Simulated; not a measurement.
**C2H7FGaNO: a spread of methods and bases**

Aim: run C2H7FGaNO under a spread of inputs, and see what each costs and gives.

Computed with an electronic-structure code, Gaussian basis. Level: the settings change from run to run.

## 1. The molecule

The geometry comes from an earlier relaxation with PBE0-D4 in a triple-zeta def2 set; it is a stationary point, not always the lowest conformer.

SMILES `CN[C](O)(F)[GaH2]`, 13 atoms, charge 0, spin multiplicity 1.

Atoms are counted from 1 here; the program's logs count them from 0.

Bond lengths: C1–N2 1.449 Å, C1–H7 1.092 Å, C1–H8 1.091 Å, C1–H9 1.097 Å, N2–C3 1.425 Å, N2–H10 1.016 Å, C3–O4 1.391 Å, C3–F5 1.396 Å, C3–Ga6 2.021 Å, O4–H11 0.969 Å, Ga6–H12 1.569 Å, Ga6–H13 1.565 Å. Angles: N2–C1–H7 109.5°, N2–C1–H8 109.0°, N2–C1–H9 114.3°, H7–C1–H8 107.6°, H7–C1–H9 107.5°, H8–C1–H9 108.8°, C1–N2–C3 116.0°, C1–N2–H10 112.5°, C3–N2–H10 110.1°, N2–C3–O4 116.0°, N2–C3–F5 104.1°, N2–C3–Ga6 113.4°, O4–C3–F5 107.3°, O4–C3–Ga6 107.1°, F5–C3–Ga6 108.5°, C3–O4–H11 109.2°, C3–Ga6–H12 120.4°, C3–Ga6–H13 117.7° and more.

## 2. PBEsol/aug-pcseg-2

This run has atoms shaken by 0.03 Å, D3(BJ) dispersion.

Input file in.yaml:

```yaml
crystal:
  periodic: [false, false, false]
  atoms:
    - {symbol: C, position_ang: [-1.546342, -0.498467, 0.115338]}
    - {symbol: N, position_ang: [-0.746640, 0.489344, -0.593612]}
    - {symbol: C, position_ang: [0.678757, 0.256822, -0.475743]}
    - {symbol: O, position_ang: [1.167024, -1.026215, -0.868114]}
    - {symbol: F, position_ang: [1.217131, 1.197666, -1.293131]}
    - {symbol: Ga, position_ang: [1.404706, 0.677852, 1.367616]}
    - {symbol: H, position_ang: [-1.294208, -0.530348, 1.177081]}
    - {symbol: H, position_ang: [-2.635369, -0.239177, 0.030882]}
    - {symbol: H, position_ang: [-1.471917, -1.508855, -0.250561]}
    - {symbol: H, position_ang: [-1.025571, 0.614436, -1.515120]}
    - {symbol: H, position_ang: [0.829370, -1.202325, -1.698604]}
    - {symbol: H, position_ang: [0.601733, 0.281159, 2.703163]}
    - {symbol: H, position_ang: [2.743919, 1.439479, 1.461146]}
basis:
  gaussian: {orbitals: aug-pcseg-2}
hamiltonian: {xc: {name: PBEsol}, dispersion: d3bj}
output: {forces: true}
```

On the command line:

```
> dft run in.yaml --threads 2 --pin off --events-out ev --progress --plain --max-ram 32768MiB --backend cuda --devices 0, --max-vram 18GiB
```

Log:

```text
Functional definition: PBEsol
  name "PBEsol"
  cite "Perdew et al., Phys. Rev. Lett. 100, 136406 (2008) doi:10.1103/PhysRevLett.100.136406"
  cite "Perdew, Burke & Ernzerhof, Phys. Rev. Lett. 77, 3865 (1996) doi:10.1103/PhysRevLett.77.3865"
  parent pbesol
  exchange = pbesol_x
  correlation = pbesol_c
1857 factors; their error is unknown
mean field evaluation 1: about -60721.9445 eV, gradient 9.0e1 eV
mean field evaluation 2: about -60638.0320 eV, gradient 1.9e2 eV
mean field evaluation 4: about -60737.1087 eV, gradient 1.7e1 eV
mean field evaluation 8: about -60737.6494 eV, gradient 3.3e-1 eV
mean field evaluation 16: about -60737.5749 eV, gradient 4.9e-3 eV
mean field -60737.57494506 eV, -2232.0647098239 hartree, gradient 5.0e-5 eV, S^2 0.000000; 0 other end points of the search recorded, 0 dependent functions left out
the calculation of the forces begins
reference -60737.57501997 eV, -2232.0647125769 hartree; 37, 37 occupied and 413, 413 virtual orbitals, 1857 factors
Total energy: -60737.68079794 eV, -2232.0685998456 hartree
Atom 0 at    -1.546342    -0.498467     0.115338 Å, force    -1.230674     0.829524    -0.167218 eV/Å
Atom 1 at    -0.746640     0.489344    -0.593612 Å, force     1.246401    -1.157319     3.098199 eV/Å
Atom 2 at     0.678757     0.256822    -0.475743 Å, force    -0.665254    -0.668772     0.754551 eV/Å
Atom 3 at     1.167024    -1.026215    -0.868114 Å, force     0.911943     1.474870     3.533743 eV/Å
Atom 4 at     1.217131     1.197666    -1.293131 Å, force     0.793685     0.847715    -1.158348 eV/Å
Atom 5 at     1.404706     0.677852     1.367616 Å, force    -0.597497    -0.471670     0.422405 eV/Å
Atom 6 at    -1.294208    -0.530348     1.177081 Å, force     0.157922     0.179528     0.294729 eV/Å
Atom 7 at    -2.635369    -0.239177     0.030882 Å, force     0.613071     0.068814     0.130779 eV/Å
Atom 8 at    -1.471917    -1.508855    -0.250561 Å, force     0.307530    -0.913718    -0.433138 eV/Å
Atom 9 at    -1.025571     0.614436    -1.515120 Å, force    -0.649675     0.371066    -2.553314 eV/Å
Atom 10 at     0.829370    -1.202325    -1.698604 Å, force    -1.334634    -0.857441    -3.497664 eV/Å
Atom 11 at     0.601733     0.281159     2.703163 Å, force     0.179245     0.123270    -0.385542 eV/Å
Atom 12 at     2.743919     1.439479     1.461146 Å, force     0.267936     0.174132    -0.039181 eV/Å
Dipole moment:    -0.369814    -0.201597    -0.165299 e Å
```

It took 7 s on 1 × H100 (card shared with other runs) with 2 threads of AMD EPYC 7R13, shared host; peak host memory 0.93 GiB.

Largest force 3.936 eV/Å, dipole 2.17 D.

## 3. PBE0-DH/pcseg-2

Set apart from the defaults: multiplicity 3, atoms shaken by 0.15 Å.

Input file in.yaml:

```yaml
crystal:
  periodic: [false, false, false]
  atoms:
    - {symbol: C, position_ang: [-1.325683, -0.356353, 0.271449]}
    - {symbol: N, position_ang: [-1.109813, 0.608675, -0.755974]}
    - {symbol: C, position_ang: [0.751305, 0.094147, -0.698004]}
    - {symbol: O, position_ang: [0.897547, -0.914150, -1.139428]}
    - {symbol: F, position_ang: [1.491277, 1.375546, -1.453148]}
    - {symbol: Ga, position_ang: [1.539119, 0.837388, 1.503794]}
    - {symbol: H, position_ang: [-1.446028, -0.419410, 1.202727]}
    - {symbol: H, position_ang: [-2.514765, -0.310107, -0.229783]}
    - {symbol: H, position_ang: [-1.440787, -1.247969, -0.273063]}
    - {symbol: H, position_ang: [-0.908977, 0.371030, -1.584499]}
    - {symbol: H, position_ang: [0.853026, -1.120550, -1.538785]}
    - {symbol: H, position_ang: [0.585265, 0.368036, 2.575932]}
    - {symbol: H, position_ang: [2.666396, 1.377270, 1.146353]}
basis:
  gaussian: {orbitals: pcseg-2}
magnetization: {spin_polarized: true, initial_magnetization: 2}
hamiltonian: {xc: {name: PBE0-DH}}
output: {forces: true}
```

Same command.

Log:

```text
Functional definition: PBE0-DH
  name "PBE0-DH"
  cite "Brémond & Adamo, J. Chem. Phys. 135, 024106 (2011) doi:10.1063/1.3604569"
  cite "Perdew, Burke & Ernzerhof, Phys. Rev. Lett. 77, 3865 (1996) doi:10.1103/PhysRevLett.77.3865"
  parameter a = 1/2
  parameter c = 1/8
  exchange = (1 - a)*pbe_x + a*exact_x
  correlation = (1 - c)*pbe_c + c*(mp2_os + mp2_ss)
1718 factors; integrals over basis functions are off by at most 1.5e-3 eV
mean field evaluation 1: about -60742.4719 eV, gradient 6.0e1 eV
mean field evaluation 2: about -60742.6559 eV, gradient 5.9e1 eV
mean field evaluation 4: about -60749.8337 eV, gradient 3.1e1 eV
mean field evaluation 8: about -60755.4383 eV, gradient 3.2e0 eV
mean field evaluation 16: about -60755.9159 eV, gradient 3.5e-1 eV
mean field evaluation 32: about -60755.9183 eV, gradient 3.0e-4 eV
mean field evaluation 64: about -60734.8606 eV, gradient 5.0e1 eV
mean field -60755.91826814 eV, -2232.7388145136 hartree, gradient 7.2e-6 eV, S^2 2.059837; 4 other end points of the search recorded, 0 dependent functions left out
14 core orbitals not correlated: weight in the atoms' cores, before any rotation towards them, 1.000 or more for the frozen orbitals, at most 0.000 for the correlated occupied ones
reference -60755.91829867 eV, -2232.7388156358 hartree; 24, 22 occupied and 253, 255 virtual orbitals, 1718 factors
second order -39.41174682 eV of doubles, -0.00000000 eV of singles
the calculation of the forces begins
Total energy: -60760.84476703 eV, -2232.9198600084 hartree
Atom 0 at    -1.325683    -0.356353     0.271449 Å, force    -6.634284    -0.563805   -12.539883 eV/Å
Atom 1 at    -1.109813     0.608675    -0.755974 Å, force     2.396803     4.428631    10.606484 eV/Å
Atom 2 at     0.751305     0.094147    -0.698004 Å, force     0.191293    16.724068     6.303635 eV/Å
Atom 3 at     0.897547    -0.914150    -1.139428 Å, force    25.504546    98.203204   207.214805 eV/Å
Atom 4 at     1.491277     1.375546    -1.453148 Å, force    -1.440050    -3.472840     0.619361 eV/Å
Atom 5 at     1.539119     0.837388     1.503794 Å, force    -4.962614    -2.395542     1.262121 eV/Å
Atom 6 at    -1.446028    -0.419410     1.202727 Å, force     0.009626     1.120172     7.518543 eV/Å
Atom 7 at    -2.514765    -0.310107    -0.229783 Å, force     1.204376    -0.011714     2.372904 eV/Å
Atom 8 at    -1.440787    -1.247969    -0.273063 Å, force     1.574943    -2.629163     0.509644 eV/Å
Atom 9 at    -0.908977     0.371030    -1.584499 Å, force     0.510364    -3.287858    -8.143855 eV/Å
Atom 10 at     0.853026    -1.120550    -1.538785 Å, force   -23.179593  -110.346004  -213.888210 eV/Å
Atom 11 at     0.585265     0.368036     2.575932 Å, force    -0.428536    -0.291708     0.008074 eV/Å
Atom 12 at     2.666396     1.377270     1.146353 Å, force     5.253126     2.522561    -1.843625 eV/Å
Dipole moment:    -0.696709    -1.111563    -0.671230 e Å
```

Run time: 25 s. Hardware: 1 × H100 (card shared with other runs) with 2 threads of AMD EPYC 7R13, shared host; peak host memory 1.8 GiB.

Largest force 241.789 eV/Å, dipole 7.08 D, ⟨S²⟩ 2.060.

## 4. PBEsol/pcseg-2

This run has atoms shaken by 0.15 Å.

Input file in.yaml:

```yaml
crystal:
  periodic: [false, false, false]
  atoms:
    - {symbol: C, position_ang: [-1.593914, -0.380780, 0.048655]}
    - {symbol: N, position_ang: [-0.640655, 0.482319, -0.392551]}
    - {symbol: C, position_ang: [0.868201, 0.383672, -0.705518]}
    - {symbol: O, position_ang: [1.309673, -1.201404, -0.793032]}
    - {symbol: F, position_ang: [1.221371, 1.290582, -1.455898]}
    - {symbol: Ga, position_ang: [1.383365, 0.852312, 1.349645]}
    - {symbol: H, position_ang: [-1.357175, -0.476034, 1.245976]}
    - {symbol: H, position_ang: [-2.548765, -0.057841, 0.048999]}
    - {symbol: H, position_ang: [-1.535331, -1.456509, -0.041494]}
    - {symbol: H, position_ang: [-1.073520, 0.520736, -1.326262]}
    - {symbol: H, position_ang: [0.747586, -1.157114, -1.599838]}
    - {symbol: H, position_ang: [0.941417, 0.263356, 2.589480]}
    - {symbol: H, position_ang: [2.674778, 1.525935, 1.508451]}
basis:
  gaussian: {orbitals: pcseg-2}
hamiltonian: {xc: {name: PBEsol}}
output: {forces: true}
```

Launched as before.

Log:

```text
Functional definition: PBEsol
  name "PBEsol"
  cite "Perdew et al., Phys. Rev. Lett. 100, 136406 (2008) doi:10.1103/PhysRevLett.100.136406"
  cite "Perdew, Burke & Ernzerhof, Phys. Rev. Lett. 77, 3865 (1996) doi:10.1103/PhysRevLett.77.3865"
  parent pbesol
  exchange = pbesol_x
  correlation = pbesol_c
1523 factors; their error is unknown
mean field evaluation 1: about -60717.3444 eV, gradient 9.1e1 eV
mean field evaluation 2: about -60625.2185 eV, gradient 1.9e2 eV
mean field evaluation 4: about -60733.0039 eV, gradient 1.9e1 eV
mean field evaluation 8: about -60733.7426 eV, gradient 4.4e-1 eV
mean field evaluation 16: about -60733.6704 eV, gradient 5.2e-3 eV
mean field -60733.67034610 eV, -2231.9212184590 hartree, gradient 2.1e-5 eV, S^2 0.000000; 0 other end points of the search recorded, 0 dependent functions left out
the calculation of the forces begins
reference -60733.67040631 eV, -2231.9212206716 hartree; 37, 37 occupied and 254, 254 virtual orbitals, 1523 factors
Total energy: -60733.67040631 eV, -2231.9212206716 hartree
Atom 0 at    -1.593914    -0.380780     0.048655 Å, force     3.190637    -4.216826     7.441941 eV/Å
Atom 1 at    -0.640655     0.482319    -0.392551 Å, force     2.065197     2.496058    -5.599221 eV/Å
Atom 2 at     0.868201     0.383672    -0.705518 Å, force    -2.497824    -5.053158    10.994207 eV/Å
Atom 3 at     1.309673    -1.201404    -0.793032 Å, force    -1.178892     3.863800    -1.894104 eV/Å
Atom 4 at     1.221371     1.290582    -1.455898 Å, force     1.326105     2.646271    -4.833524 eV/Å
Atom 5 at     1.383365     0.852312     1.349645 Å, force     0.150567    -0.948982    -3.065527 eV/Å
Atom 6 at    -1.357175    -0.476034     1.245976 Å, force    -0.824011     0.291156    -1.519782 eV/Å
Atom 7 at    -2.548765    -0.057841     0.048999 Å, force    -3.387979     1.549101    -0.565979 eV/Å
Atom 8 at    -1.535331    -1.456509    -0.041494 Å, force     0.121321    -0.872895    -1.381387 eV/Å
Atom 9 at    -1.073520     0.520736    -1.326262 Å, force     0.484365     1.529328    -1.112037 eV/Å
Atom 10 at     0.747586    -1.157114    -1.599838 Å, force     0.254026    -1.766740    -0.313011 eV/Å
Atom 11 at     0.941417     0.263356     2.589480 Å, force    -1.317768    -0.879523     1.779877 eV/Å
Atom 12 at     2.674778     1.525935     1.508451 Å, force     1.614257     1.362410     0.068547 eV/Å
Dipole moment:    -0.533175     0.100859    -0.275713 e Å
```

Run time: 7 s. Hardware: 1 × H100 (card shared with other runs) with 2 threads of AMD EPYC 7R13, shared host; peak host memory 0.83 GiB.

Largest force 12.355 eV/Å, dipole 2.92 D.

## 5. B2GP-PLYP/cc-pVTZ

Options: coordinates scaled by 1.12, a grid of angular degree 23, relativity set to scalar, high accuracy, the search for lower states set to full.

Input file in.yaml:

```yaml
crystal:
  periodic: [false, false, false]
  atoms:
    - {symbol: C, position_ang: [-1.749004, -0.560894, 0.124491]}
    - {symbol: N, position_ang: [-0.819292, 0.523124, -0.645659]}
    - {symbol: C, position_ang: [0.756570, 0.303848, -0.526509]}
    - {symbol: O, position_ang: [1.280599, -1.109312, -0.920897]}
    - {symbol: F, position_ang: [1.361835, 1.325282, -1.543273]}
    - {symbol: Ga, position_ang: [1.576142, 0.768297, 1.532130]}
    - {symbol: H, position_ang: [-1.474565, -0.560646, 1.316547]}
    - {symbol: H, position_ang: [-2.919566, -0.229353, 0.014111]}
    - {symbol: H, position_ang: [-1.624544, -1.713394, -0.283451]}
    - {symbol: H, position_ang: [-1.114119, 0.651912, -1.736946]}
    - {symbol: H, position_ang: [0.950608, -1.343694, -1.927354]}
    - {symbol: H, position_ang: [0.665966, 0.333144, 2.971013]}
    - {symbol: H, position_ang: [3.109381, 1.611686, 1.625785]}
basis:
  gaussian: {orbitals: cc-pVTZ, final_grid: {core_spheres: 8, valence_spheres: 7, degree: 23}}
hamiltonian: {xc: {name: B2GP-PLYP}, pseudopotentials: {relativity: scalar}}
accuracy: high
scf: {lower_state_search: full}
output: {forces: true}
```

Launched as before.

Log:

```text
Functional definition: B2GP-PLYP
  name "B2GP-PLYP"
  cite "Karton, Tarnopolsky, Lamère, Schatz & Martin, J. Phys. Chem. A 112, 12868 (2008) doi:10.1021/jp801805p"
  cite "Becke, Phys. Rev. A 38, 3098 (1988) doi:10.1103/PhysRevA.38.3098"
  cite "Lee, Yang & Parr, Phys. Rev. B 37, 785 (1988) doi:10.1103/PhysRevB.37.785"
  parameter a = 0.65
  parameter c = 0.36
  exchange = (1 - a)*b88_x + a*exact_x
  correlation = (1 - c)*lyp_c + c*(mp2_os + mp2_ss)
5321 factors; integrals over basis functions are off by at most 2.1e-8 eV
mean field evaluation 1: about -61192.6417 eV, gradient 5.2e1 eV
mean field evaluation 2: about -61192.7812 eV, gradient 5.2e1 eV
mean field evaluation 4: about -61198.0660 eV, gradient 4.6e0 eV
mean field evaluation 8: about -61198.1440 eV, gradient 6.1e-1 eV
mean field evaluation 16: about -61198.1454 eV, gradient 1.1e-3 eV
mean field -61198.14540063 eV, -2248.9903618804 hartree, gradient 9.8e-8 eV, S^2 0.000000; 0 other end points of the search recorded, 0 dependent functions left out
14 core orbitals not correlated: weight in the atoms' cores, before any rotation towards them, 1.000 or more for the frozen orbitals, at most 0.000 for the correlated occupied ones
reference -61198.14542638 eV, -2248.9903628267 hartree; 23, 23 occupied and 254, 254 virtual orbitals, 5321 factors
second order -39.14327039 eV of doubles, -0.00000000 eV of singles
the calculation of the forces begins
Total energy: -61212.23700372 eV, -2249.5082187423 hartree
Relativity: scalar
Atom 0 at    -1.749004    -0.560894     0.124491 Å, force     0.058436    -0.412789     0.135613 eV/Å
Atom 1 at    -0.819292     0.523124    -0.645659 Å, force     0.797497    -1.382680    -1.323158 eV/Å
Atom 2 at     0.756570     0.303848    -0.526509 Å, force    -0.619430    -0.630895    -1.387645 eV/Å
Atom 3 at     1.280599    -1.109312    -0.920897 Å, force    -2.272591     2.501224    -2.553892 eV/Å
Atom 4 at     1.361835     1.325282    -1.543273 Å, force    -1.670591    -2.570144     2.399823 eV/Å
Atom 5 at     1.576142     0.768297     1.532130 Å, force    -0.027175     0.078352    -0.374067 eV/Å
Atom 6 at    -1.474565    -0.560646     1.316547 Å, force    -0.583640     0.150965    -3.293413 eV/Å
Atom 7 at    -2.919566    -0.229353     0.014111 Å, force     3.281018    -0.713868     0.149248 eV/Å
Atom 8 at    -1.624544    -1.713394    -0.283451 Å, force    -0.254821     3.134700     1.010729 eV/Å
Atom 9 at    -1.114119     0.651912    -1.736946 Å, force     1.095358    -0.806092     3.503610 eV/Å
Atom 10 at     0.950608    -1.343694    -1.927354 Å, force     1.059065     1.240249     3.754855 eV/Å
Atom 11 at     0.665966     0.333144     2.971013 Å, force     1.047897     0.476721    -1.840537 eV/Å
Atom 12 at     3.109381     1.611686     1.625785 Å, force    -1.911022    -1.065743    -0.181164 eV/Å
Dipole moment:    -0.396244    -0.278958     0.092191 e Å
```

Run time: 34 s. Hardware: 1 × H100 (card shared with other runs) with 2 threads of AMD EPYC 7R13, shared host; peak host memory 3.2 GiB.

Largest force 4.236 eV/Å, dipole 2.37 D.

## 6. SPW92/def2-SVP

Set apart from the defaults: charge +1, multiplicity 2.

Input file in.yaml:

```yaml
crystal:
  periodic: [false, false, false]
  atoms:
    - {symbol: C, position_ang: [-1.561610, -0.500798, 0.111152]}
    - {symbol: N, position_ang: [-0.731511, 0.467075, -0.576481]}
    - {symbol: C, position_ang: [0.675509, 0.271293, -0.470097]}
    - {symbol: O, position_ang: [1.143392, -0.990457, -0.822230]}
    - {symbol: F, position_ang: [1.215924, 1.183288, -1.377922]}
    - {symbol: Ga, position_ang: [1.407269, 0.685980, 1.367973]}
    - {symbol: H, position_ang: [-1.316576, -0.500577, 1.175488]}
    - {symbol: H, position_ang: [-2.606755, -0.204780, 0.012599]}
    - {symbol: H, position_ang: [-1.450486, -1.529816, -0.253081]}
    - {symbol: H, position_ang: [-0.994749, 0.582065, -1.550844]}
    - {symbol: H, position_ang: [0.848757, -1.199727, -1.720851]}
    - {symbol: H, position_ang: [0.594612, 0.297450, 2.652690]}
    - {symbol: H, position_ang: [2.776233, 1.439005, 1.451594]}
basis:
  gaussian: {orbitals: def2-SVP}
total_charge: 1
magnetization: {spin_polarized: true, initial_magnetization: 1}
hamiltonian: {xc: {name: SPW92}}
```

On the command line:

```
> dft run in.yaml --threads 2 --pin off --events-out ev --progress --plain --max-ram 32768MiB --backend cpu
```

Log:

```text
Functional definition: SPW92
  name "SPW92"
  cite "Dirac, Proc. Camb. Phil. Soc. 26, 376 (1930) doi:10.1017/S0305004100016108"
  cite "Slater, Phys. Rev. 81, 385 (1951) doi:10.1103/PhysRev.81.385"
  cite "Perdew & Wang, Phys. Rev. B 45, 13244 (1992) doi:10.1103/PhysRevB.45.13244"
  exchange = slater_x
  correlation = pw_c
1540 factors; their error is unknown
mean field evaluation 1: about -60625.9542 eV, gradient 7.4e1 eV
mean field evaluation 2: about -60364.8851 eV, gradient 2.0e2 eV
mean field evaluation 4: about -60645.6639 eV, gradient 3.0e1 eV
mean field evaluation 8: about -60650.7829 eV, gradient 2.6e0 eV
mean field evaluation 16: about -60650.7328 eV, gradient 4.3e-2 eV
mean field evaluation 32: about -60647.3983 eV, gradient 1.5e1 eV
mean field -60650.73285413 eV, -2228.8733218460 hartree, gradient 1.9e-5 eV, S^2 0.751301; 5 other end points of the search recorded, 0 dependent functions left out
reference -60650.73289478 eV, -2228.8733233400 hartree; 37, 36 occupied and 100, 101 virtual orbitals, 1540 factors
Total energy: -60650.73289478 eV, -2228.8733233400 hartree
```

It took 3.8 s on 2 threads of AMD EPYC 7R13, shared host; peak memory 0.27 GiB.

⟨S²⟩ 0.751.

(Part 1 of 2 ends here.)
